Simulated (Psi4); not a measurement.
# BrCl (bromine chloride): wB97X-V/def2-TZVPPD

Aim: the vertical electron affinity of BrCl (bromine chloride) at wB97X-V/def2-TZVPPD, from 2 runs. 

The results are computed with Psi4 1.11.

2 further runs of the same task are left out: 2 set aside as unsound or not needed.

**The experiment to reproduce.**

From NIST CCCBDB, for the gas: dipole moment 0.52 D.

The runs below are set against these values where they give the same quantity.

**1. The molecule**

BrCl has 2 atoms, charge 0, and is taken as a singlet. SMILES: `ClBr`. The bond length is the measured one.

Bond lengths: Cl1–Br2 2.136 Å.

**2. A single-point energy at wB97X-V/def2-TZVPPD**

brcl.xyz reads:

```xyz
2
BrCl
Cl     0.000000     0.000000     0.000000
Br     0.000000     0.000000     2.136065
```

brcl_ase.py reads:

```python
import numpy as np
from ase.calculators.psi4 import Psi4
from ase.io import read

a = read('brcl.xyz')
calc = Psi4(atoms=a, method='wb97x-v', basis='def2-TZVPPD', memory='1600MB', num_threads=1, charge=0, multiplicity=1, label='calc')
calc.psi4.set_options({'puream': True, 'e_convergence': 1e-09, 'd_convergence': 1e-08, 'scf_type': 'pk', 'dft_radial_points': 99, 'dft_spherical_points': 590})
a.calc = calc

print(f'energy: {a.get_potential_energy():.6f} eV')
```

Run with:

```sh
$ python brcl_ase.py
```

calc.dat:

```text
=> Loading Basis Set <=

    Name: DEF2-TZVPPD
    Role: ORBITAL
    Keyword: BASIS

         ---------------------------------------------------------
                                   SCF
                              RKS Reference
                        1 Threads,   1525 MiB Core
         ---------------------------------------------------------

  ==> Geometry <==

    Molecular point group: c1
    Full point group: C_inf_v

    Geometry (in Angstrom), charge = 0, multiplicity = 1:

       Center              X                  Y                   Z               Mass
    ------------   -----------------  -----------------  -----------------  -----------------
         CL           0.000000000000     0.000000000000    -1.480190163513    34.968852682000
         BR           0.000000000000     0.000000000000     0.655874836487    78.918337600000

  Running in c1 symmetry.

  Rotational constants: A = ************  B =      0.15247  C =      0.15247 [cm^-1]
  Rotational constants: A = ************  B =   4570.92229  C =   4570.92229 [MHz]
  Nuclear repulsion =  147.402087646513593

  Charge       = 0
  Multiplicity = 1
  Electrons    = 52
  Nalpha       = 26
  Nbeta        = 26

  ==> Algorithm <==

  SCF Algorithm Type is PK.
  DIIS enabled.
  MOM disabled.
  Fractional occupation disabled.
  Guess Type is SAD.
  Energy threshold   = 1.00e-09
  Density threshold  = 1.00e-08
  Integral threshold = 1.00e-12

  ==> Primary Basis <==

  Basis Set: DEF2-TZVPPD
    Blend: DEF2-TZVPPD
    Number of shells: 36
    Number of basis functions: 108
    Number of Cartesian functions: 123
    Spherical Harmonics?: true
    Max angular momentum: 3

  ==> DFT Potential <==

   => LibXC <=

    Version 7.1.2

   => Composite Functional: WB97X-V <=

    wB97X-V Hyb-GGA Exchange-Correlation Functional

    Deriv               =              1
    GGA                 =           TRUE
    Meta                =          FALSE

    Exchange Hybrid     =           TRUE
    MP2 Hybrid          =          FALSE

   => Exchange-Correlation Functionals <=

    1.0000   wB97X-V range-separated functional

   => Exact (HF) Exchange <=

    0.8330            HF,LR [omega = 0.3000]
    0.1670               HF

   => LibXC Density Thresholds  <==

    XC_HYB_GGA_XC_WB97X_V:  1.00E-14

   => VV10 Non-Local Parameters <=

    VV10 B              =     6.0000E+00
    VV10 C              =     1.0000E-02

   => Molecular Quadrature <=

    Radial Scheme          =       TREUTLER
    Pruning Scheme         =           NONE
    Nuclear Scheme         =       TREUTLER

    Blocking Scheme        =         OCTREE
    BS radius alpha        =              1
    Pruning alpha          =              1
    Radial Points          =             99
    Spherical Points       =            590
    Total Points           =         113686
    Total Blocks           =            994
    Max Points             =            256
    Max Functions          =            106
    Weights Tolerance      =       1.00E-15

  ==> Integral Setup <==

  Using in-core PK algorithm.
   Calculation information:
      Number of atoms:                   2
      Number of AO shells:              36
      Number of primitives:             72
      Number of atomic orbitals:       123
      Number of basis functions:       108

      Integral cutoff                 1.00e-12
      Number of threads:                 1

  Performing in-core PK
  Using 51976323 doubles for integral storage.
  We computed 203359 shell quartets total.
  Whereas there are 222111 unique shell quartets.

  Computing range-separated integrals for PK
  We computed 203359 wK shell quartets total.
  Whereas there are 222111 wK unique shell quartets.

  ==> DiskJK: Disk-Based J/K Matrices <==

    J tasked:                  Yes
    K tasked:                  Yes
    wK tasked:                 Yes
    Omega:               3.000E-01
    Memory [MiB]:             1037
    Schwarz Cutoff:          1E-12

  Cached 33.4% of DFT collocation blocks in 0.088 [GiB].

  Minimum eigenvalue in the overlap matrix is 1.8434694333E-03.
  Reciprocal condition number of the overlap matrix is 4.0091818033E-04.
    Using symmetric orthogonalization.

  ==> Pre-Iterations <==

  SCF Guess: Superposition of Atomic Densities via on-the-fly atomic UHF (no occupation information).

   -------------------------
    Irrep   Nso     Nmo
   -------------------------
     A        108     108
   -------------------------
    Total     108     108
   -------------------------

  ==> Iterations <==

                        Total Energy        Delta E     RMS |[F,P]|

   @RKS iter SAD: -3032.42216156431959   -3.03242e+03   0.00000e+00
   @RKS iter   1: -3033.78377744287036   -1.36162e+00   1.30493e-02 ADIIS/DIIS
   @RKS iter   2: -3033.89215603590537   -1.08379e-01   1.02906e-02 ADIIS/DIIS
   @RKS iter   3: -3034.04034235656945   -1.48186e-01   5.46520e-04 ADIIS/DIIS
   @RKS iter   4: -3034.04137364097596   -1.03128e-03   1.44252e-04 ADIIS/DIIS
   @RKS iter   5: -3034.04148178512878   -1.08144e-04   1.92690e-05 DIIS
   @RKS iter   6: -3034.04148665287812   -4.86775e-06   8.34366e-06 DIIS
   @RKS iter   7: -3034.04148731708301   -6.64205e-07   2.13132e-06 DIIS
   @RKS iter   8: -3034.04148735983836   -4.27553e-08   5.20437e-07 DIIS
   @RKS iter   9: -3034.04148736440084   -4.56248e-09   1.08385e-07 DIIS
   @RKS iter  10: -3034.04148736462867   -2.27828e-10   2.42536e-08 DIIS
   @RKS iter  11: -3034.04148736463503   -6.36646e-12   3.02244e-09 DIIS
  Energy and wave function converged.

  ==> Post-Iterations <==

   Electrons on quadrature grid:
      Ntotal   =   51.9999995922 ; deviation = -4.078e-07

    Orbital Energies [Eh]
    ---------------------

    Doubly Occupied:

       1A   -482.707201     2A   -101.563123     3A    -62.580333
       4A    -56.388020     5A    -56.381927     6A    -56.381927
       7A     -9.600565     8A     -8.848728     9A     -7.358285
      10A     -7.345150    11A     -7.345150    12A     -6.683956
      13A     -6.664751    14A     -6.664751    15A     -2.804237
      16A     -2.799050    17A     -2.799050    18A     -2.784136
      19A     -2.784135    20A     -1.029197    21A     -0.873308
      22A     -0.546794    23A     -0.500250    24A     -0.500250
      25A     -0.396542    26A     -0.396542

    Virtual:

      27A     -0.043551    28A      0.067635    29A      0.079583
      30A      0.079583    31A      0.084164    32A      0.108281
      33A      0.113532    34A      0.113532    35A      0.182041
      36A      0.182042    37A      0.220528    38A      0.220528
      39A      0.237085    40A      0.270174    41A      0.290352
      42A      0.290353    43A      0.309093    44A      0.334311
      45A      0.334311    46A      0.423661    47A      0.423661
      48A      0.504326    49A      0.513625    50A      0.513625
      51A      0.519313    52A      0.519314    53A      0.571811
      54A      0.636969    55A      0.636969    56A      0.678000
      57A      0.678001    58A      0.735474    59A      0.735474
      60A      0.738107    61A      0.767878    62A      0.927481
      63A      1.269424    64A      1.512221    65A      1.515221
      66A      1.515221    67A      1.572170    68A      1.572172
      69A      1.578440    70A      1.578440    71A      1.609193
      72A      1.609193    73A      1.657399    74A      1.657399
      75A      1.748447    76A      1.748447    77A      1.781675
      78A      1.990311    79A      1.994963    80A      1.994966
      81A      2.037499    82A      2.037499    83A      2.118313
      84A      2.174161    85A      2.174161    86A      2.193669
      87A      2.193670    88A      2.401558    89A      2.401558
      90A      2.500781    91A      2.518102    92A      2.518102
      93A      3.249701    94A      4.202915    95A      4.202931
      96A      4.220939    97A      4.220939    98A      4.482345
      99A      7.526603   100A      8.202237   101A      8.202243
     102A      8.236469   103A      8.236469   104A      8.308249
     105A     10.866975   106A     10.866975   107A     11.174160
     108A     25.032269

    Final Occupation by Irrep:
              A
    DOCC [    26 ]
    NA   [    26 ]
    NB   [    26 ]

  @RKS Final Energy: -3034.04148736463503

   => Energetics <=

    Nuclear Repulsion Energy =            147.4020876465135927
    One-Electron Energy =               -4510.2103564865246881
    Two-Electron Energy =                1421.4058568653324528
    DFT Exchange-Correlation Energy =     -92.8567701977741393
    Empirical Dispersion Energy =           0.0000000000000000
    VV10 Nonlocal Energy =                  0.2176948078178318
    Total Energy =                      -3034.0414873646345768

Computation Completed

Properties will be evaluated at   0.000000,   0.000000,   0.000000 [a0]

Properties computed using the SCF density matrix

 Multipole Moments:

 ------------------------------------------------------------------------------------
     Multipole            Electronic (a.u.)      Nuclear  (a.u.)        Total (a.u.)
 ------------------------------------------------------------------------------------

 L = 1.  Multiply by 2.5417464519 to convert [e a0] to [Debye]
 Dipole X            :          0.0000000            0.0000000            0.0000000
 Dipole Y            :          0.0000000            0.0000000            0.0000000
 Dipole Z            :          4.3647058           -4.1717849            0.1929209
 Magnitude           :                                                    0.1929209

 ------------------------------------------------------------------------------------

	total time  =         20 seconds =       0.33 minutes
```

On the terminal:

```text
energy: -82560.474127 eV
```

Wall time 22 s (1 thread of AMD EPYC 7R43 (Zen 3), shared host); peak memory 0.75 GiB.

[end of part 1 of 2]
